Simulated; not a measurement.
# MoS2: response to strain, part 2 of 2

MoS2 is deformed so: equal xx and yy strain of +1 %. What stress and forces result, by LAPW, PAW and all-electron datasets made for the crystal?

DFT PBE; a database cell (COD). «Crystal datasets» are all-electron PAW datasets made for this crystal. Earlier steps stand in the parts before.

### 5 Datasets made for this crystal

The input, input.yaml:

```yaml
crystal:
  lattice:
    - [3.1926116176, 0.0, 0.0]
    - [-1.5963058088, 2.7648827653, 0.0]
    - [0.0, 0.0, 12.295]
  atoms:
    - { symbol: Mo, position: [0.3333333333, 0.6666666667, 0.25] }
    - { symbol: Mo, position: [0.6666666667, 0.3333333333, 0.75] }
    - { symbol: S, position: [0.3333333333, 0.6666666667, 0.6275] }
    - { symbol: S, position: [0.6666666667, 0.3333333333, 0.1275] }
    - { symbol: S, position: [0.3333333333, 0.6666666667, 0.8725] }
    - { symbol: S, position: [0.6666666667, 0.3333333333, 0.3725] }
kpoints:
  mp_grid: { grid: [10, 10, 3] }
scf:
  occupations: { method: fermi_dirac, width: 0.03 }
hamiltonian:
  xc: pbe
  pseudopotentials: { kind: all_electron, datasets: crystal }
output:
  forces: true
  stress: true
  eigenvalues: true
  efg: { contact_densities: true }
```

Launch:

```
dft run input.yaml --threads 2 --pin off --max-ram 6144MiB --backend cpu --events-out ev --progress --plain --runs-dir out
```

The program printed:

```text
hamiltonian.pseudopotentials.datasets: crystal makes datasets for this crystal and solves the spheres of its atoms anew in each pass: cutoff 300.0 eV, the density's 1200.0 eV; for an error of 0.50 meV an atom under PBE, 3.0 meV for the cell; an energy difference from a run of another recipe may be off by several times the error for the cell, under r2SCAN by more, where some 0.1 meV an atom stays at smaller errors; S in spheres of 1.069 Å, 6 of its electrons in bands; Mo in spheres of 1.302 Å, 14 of its electrons in bands
band count auto-derived: 37 (N_el = 52.0; filled up to band 26; 32 by the electrons, moments and atoms)
Mo: output.efg is read without spin–orbit coupling, which moves field gradients at and beside such atoms by some per cent and up to a factor of two; PAW files take it under magnetization.noncollinear and magnetization.spin_orbit
Engine: dft
Pseudopotentials: kind: all_electron
Pseudopotential: Mo, paw, valence charge 14, recommended cutoff 300 eV (normal), Koelling and Harmon's equation, gaussian nucleus
Pseudopotential: S, paw, valence charge 6, recommended cutoff 300 eV (normal), Koelling and Harmon's equation, gaussian nucleus
Functional definition: PBE
  parameter kappa = 0.804
  parameter beta = 0.06672455060314922
  exchange = pbe_x(kappa = kappa, mu = beta*pi^2/3)
  correlation = pbe_c(beta = beta)
Crystal: 6 atoms, lattice volume = 108.530 Å³
Basis set: ecut = 300 eV, 1289 PW (Γ), exchange–correlation on 40×40×144 points (8 copies of the dense FFT grid, shifted against one another)
Bands: 37, of which v1, the nominal top of the filled ones, is band 26 counted from 1 (25 counted from 0)
Symmetry: 24 space group operations
Space group: P63/mmc (ITA 194), of the structure as read, at distance tolerance 4.8e-5 Å
k-points: 28 of 300
Non-local potential: Mo, projectors of the file, l = 0: 2, l = 1: 2, l = 2: 2
Non-local potential: S, projectors of the file, l = 0: 1, l = 1: 1, l = 2: 2
PAW form: soft (Blöchl's): semilocal exchange-correlation on the pseudo side does not see the compensation charge
PAW one-centre angular grid: Mo, 590 points (default); XC on its mesh's 1865 points in the sphere
PAW one-centre angular grid: S, 110 points (default); XC on its mesh's 1905 points in the sphere
Initial density: superposition of atomic densities (neutral atoms: chi_scale 0, normalization atom)
Initial wavefunctions: pseudopotential atomic-orbital guess
Functional: x = pbe(κ = 0.804, μ = 0.2195149727645171), c = pbe(β = 0.06672455060314922)
iter 1 solved again at ethr=2.80e-2 eV; its pass at ethr=1.00e-1 eV (dr2=1.46e1 eV) is discarded
SCF iter   1: F=—  HF=-263814.558797 eV  |F-HF|=—  |Δ(HF+E_count)|=         —  Δρ=9.49e-2  dr2=1.48e1  ethr=2.80e-2  ⟨swp⟩=2.3  Hψ=5415  notcnv=0
preconditioner: auto → Resta (q_TF=auto, 2.413 Å⁻¹)  ε∞=5.4  [insulator: Δε(μ)=0.870 eV  Ē_g=10.197 eV  σ=0.030 eV  W_gap=1.00  n_scr=26 (ndim 8)  ℏωp=21.4 eV  f_vac=0.005  D(μ)=0.00/eV (n_scr^D=0)  ε∞_Penn≈5.4]
iter 2 solved again at ethr=2.52e-3 eV; its pass at ethr=2.80e-2 eV (dr2=1.31e0 eV) is discarded
SCF iter   2: F=—  HF=-263811.768229 eV  |F-HF|=—  |Δ(HF+E_count)|=    2.79e0  Δρ=2.66e-2  dr2=1.33e0  ethr=2.52e-3  ⟨swp⟩=2.9  Hψ=4493  notcnv=0  defer=2
SCF iter   3: F=—  HF=-263811.586804 eV  |F-HF|=—  |Δ(HF+E_count)|=   1.81e-1  Δρ=1.49e-2  dr2=2.70e-1  ethr=2.52e-3  ⟨swp⟩=3.1  Hψ=2139  notcnv=0  defer=3
SCF iter   4: F=—  HF=-263811.556667 eV  |F-HF|=—  |Δ(HF+E_count)|=   3.01e-2  Δρ=4.37e-3  dr2=3.01e-2  ethr=5.19e-4  ⟨swp⟩=3.8  Hψ=3152  notcnv=0  defer=10
SCF iter   5: F=—  HF=-263811.558660 eV  |F-HF|=—  |Δ(HF+E_count)|=   1.99e-3  Δρ=1.58e-3  dr2=3.76e-3  ethr=5.78e-5  ⟨swp⟩=3.9  Hψ=2597  notcnv=0  defer=11
SCF iter   6: F=—  HF=-263811.558817 eV  |F-HF|=—  |Δ(HF+E_count)|=   1.57e-4  Δρ=3.49e-4  dr2=1.98e-4  ethr=7.23e-6  ⟨swp⟩=2.9  Hψ=2015  notcnv=0  defer=6
SCF iter   7: F=—  HF=-263811.559047 eV  |F-HF|=—  |Δ(HF+E_count)|=   2.30e-4  Δρ=1.08e-4  dr2=1.70e-5  ethr=3.81e-7  ⟨swp⟩=3.2  Hψ=2601  notcnv=0  defer=7
SCF iter   8: F=—  HF=-263811.559076 eV  |F-HF|=—  |Δ(HF+E_count)|=   2.89e-5  Δρ=3.68e-5  dr2=2.11e-6  ethr=3.27e-8  ⟨swp⟩=3.2  Hψ=2071  notcnv=0  defer=5
SCF iter   9: F=-263811.559083 eV  HF=-263811.559082 eV  |F-HF|=2.09e-7  |Δ(HF+E_count)|=   6.35e-6  Δρ=7.60e-6  dr2=7.00e-8  ethr=4.05e-9  ⟨swp⟩=3.2  Hψ=2185  notcnv=0  defer=3
SCF 1 converged in 9 iterations: F = -263811.559074 eV  dr2 = 7.00e-8
  Residual-converged pass: ⟨swp⟩=4.0  Hψ=2694  notcnv=0  max |occ|·‖R‖ = 6.6e-6 eV (tolerance 6.7e-6 eV)  dr2=7.33e-8  dr2_onsite=2.68e-8  max |Δocc| = 4.7e-11
SCF converged after 9 iterations
Free energy (F): -263811.559074 eV
Harris-Foulkes:  -263811.559074 eV  (|F-HF|=2.09e-7)
Internal energy: -263811.559074 eV  (E = F + TS)
E sigma→0 (E₀):  -263811.559074 eV
Entropy (-TS):   -0.000000 eV (-0.000 meV/atom)
Past the cutoff: the bands carry plane waves up to 1.75 times it, of which those up to 1.5 times it add -0.000178 eV an atom, each by itself; the spheres take 0.000097 eV an atom off the energy for waves past 1.75 times it
By the cutoff:   a pressure is off by up to 0.005 GPa (1.2 times the spheres' own share and the shells' term, over an atom's volume, and 0.004 GPa: a bound that held against runs at twice the plane waves)
Past the cutoffs: a stress includes 0.0008 GPa for waves and charges beyond them, in addition to the slope of what the spheres take
In the spheres:  the bands' charges fall short by 3.5e-7 e at most (sound up to 1e-3)
Fermi energy:    12.517390 eV
--- Per-component energies (eV) ---
  The terms above E_closure are by the made datasets' own strengths, without shells solved beside the bands.
--- Forces (eV/Å), atoms counted from 1 ---
  atom   1  Mo    -0.00000000     0.00000000     0.00000000
  atom   2  Mo     0.00000000    -0.00000000     0.00000000
  atom   3  S      0.00000000     0.00000000    -0.98148204
  atom   4  S      0.00000000     0.00000000    -0.98148204
  atom   5  S     -0.00000000     0.00000000     0.98148204
  atom   6  S      0.00000000     0.00000000     0.98148204
  max |Σ_I F_I| component: 9.25e-18 eV/Å
--- Stress (GPa, compression-positive) ---
        3.032828      -0.000000       0.000000
        0.000000       3.032828       0.000000
        0.000000       0.000000      10.924429
  P = ⅓ Tr σ = 5.6634 GPa (56.634 kbar)
--- PAW observables at the nuclei: V_zz in 10²¹ V/m², potentials from the cell's mean, atoms counted from 1 ---
  atom   1  Mo V_zz =    -9.182861   η = -0.0000   by run symmetry: allowed
            electrostatic potential = -6351.051940 V   contact ρ = 595310.060669 e/Å³
  atom   2  Mo V_zz =    -9.182861   η = 0.0000   by run symmetry: allowed
            electrostatic potential = -6351.051940 V   contact ρ = 595310.060669 e/Å³
  atom   3  S  V_zz =    -6.279866   η = 0.0000   by run symmetry: allowed
            electrostatic potential = -1636.370569 V   contact ρ = 19788.985172 e/Å³
  atom   4  S  V_zz =    -6.279866   η = 0.0000   by run symmetry: allowed
            electrostatic potential = -1636.370569 V   contact ρ = 19788.985172 e/Å³
  atom   5  S  V_zz =    -6.279866   η = 0.0000   by run symmetry: allowed
            electrostatic potential = -1636.370569 V   contact ρ = 19788.985172 e/Å³
  atom   6  S  V_zz =    -6.279866   η = 0.0000   by run symmetry: allowed
            electrostatic potential = -1636.370569 V   contact ρ = 19788.985172 e/Å³
--- Band table (eV; the first three rows and the last of 28) ---
  k-point 0: bands = ["-49.5289", "-49.5289", "-23.6725", "-23.6724", "-23.4920", "-23.4920", "-23.4920", "-23.4920", "-3.0367", "-2.8316", "-1.6137", "-1.2483", "5.1105", "6.0158", "8.3697", "8.3697", "8.3799", "8.3799", "8.8087", "9.5446", "9.5446", "9.5819", "9.5819", "10.9157", "11.1283", "12.1924", "14.0652", "14.0652", "14.0811", "14.0811", "14.3942", "14.3942", "14.5421"]
  k-point 1: bands = ["-49.5289", "-49.5289", "-23.6724", "-23.6724", "-23.4920", "-23.4920", "-23.4920", "-23.4920", "-2.9928", "-2.8917", "-1.5153", "-1.3341", "5.2989", "5.7391", "8.3722", "8.3722", "8.3773", "8.3773", "9.2351", "9.5539", "9.5539", "9.5726", "9.5726", "10.1183", "11.7036", "12.0777", "14.0669", "14.0669", "14.0743", "14.0743", "14.4337", "14.4337", "14.5071"]
  k-point 2: bands = ["-49.5254", "-49.5254", "-23.6652", "-23.6651", "-23.5288", "-23.5288", "-23.5003", "-23.5003", "-2.8887", "-2.6856", "-1.5540", "-1.2053", "5.2709", "6.1679", "8.0680", "8.0878", "8.3749", "8.5227", "8.5390", "9.0994", "9.3168", "9.3592", "9.8561", "11.0434", "11.1061", "11.8661", "13.9098", "13.9888", "14.0987", "14.2077", "14.3058", "14.3142", "14.3709"]
  k-point 27: bands = ["-49.4880", "-49.4880", "-23.7914", "-23.7914", "-23.7050", "-23.7050", "-23.5874", "-23.5874", "-0.8898", "-0.8710", "-0.6876", "-0.6680", "5.7886", "5.8507", "6.3409", "6.4187", "7.3423", "7.4101", "7.5976", "7.7093", "8.3609", "8.5239", "9.3420", "9.4966", "11.0574", "11.1164", "12.9429", "12.9591", "14.3551", "14.6543", "14.8688", "14.9082", "16.1145"]
```

Wall time 7.8 s (2 threads of Arm Neoverse V2, shared host); peak memory 0.71 GiB.

This run gives: pressure 5.66 GPa; gap on the k mesh 0.74 eV; largest force 0.981 eV/Å; Vzz Mo1 -9.18 (η = 0.00), S3 -6.28 (η = 0.00) (10²¹ V/m²).

### 6 Stress and forces compared

Stress (GPa, compression positive):

```
          method    xx    yy     zz    yz    xz    xy
            LAPW  3.04  3.04  10.93  0.00  0.00  0.00
             PAW  3.02  3.02  10.91  0.00  0.00  0.00
crystal datasets  3.03  3.03  10.92  0.00  0.00  0.00
```

Forces (eV/Å):

```
atom  LAPW x  LAPW y  LAPW z  PAW x  PAW y   PAW z  crystal datasets x  crystal datasets y  crystal datasets z
 Mo1   0.000   0.000   0.000  0.000  0.000   0.000               0.000               0.000               0.000
 Mo2   0.000   0.000   0.000  0.000  0.000   0.000               0.000               0.000               0.000
  S3   0.000   0.000  -0.981  0.000  0.000  -0.980               0.000               0.000              -0.981
  S4   0.000   0.000  -0.981  0.000  0.000  -0.980               0.000               0.000              -0.981
  S5   0.000   0.000   0.981  0.000  0.000   0.980               0.000               0.000               0.981
  S6   0.000   0.000   0.981  0.000  0.000   0.980               0.000               0.000               0.981
```

| method | pressure (GPa) | gap on the k mesh (eV) | largest force (eV/Å) | Vzz Mo1 (10²¹ V/m²) | Vzz S3 (10²¹ V/m²) | SCF cycles, all passes |
| --- | --- | --- | --- | --- | --- | --- |
| LAPW | 5.67 | 0.74 | 0.981 | – | – | 10 |
| PAW | 5.65 | 0.74 | 0.980 | -9.17 | -6.28 | 6 |
| crystal datasets | 5.66 | 0.74 | 0.981 | -9.18 | -6.28 | 9 |

### 7 What came out

This closing draws on all 2 parts.

```
                                 quantity                                           value
                                 pressure  LAPW 5.67, PAW 5.65, crystal datasets 5.66 GPa
largest shear or deviatoric stress (LAPW)                                        5.26 GPa
```

The largest part of the stress beyond the pressure is 5.26 GPa in size, in the zz component; the atoms are carried along and not relaxed. No run of the undeformed cell stands beside it, so the pressure holds what the given cell had before the change. PAW: stress within 0.02 GPa of LAPW, forces within 1 meV/Å. Crystal datasets: stress within 0.01 GPa of LAPW, forces within 1 meV/Å.
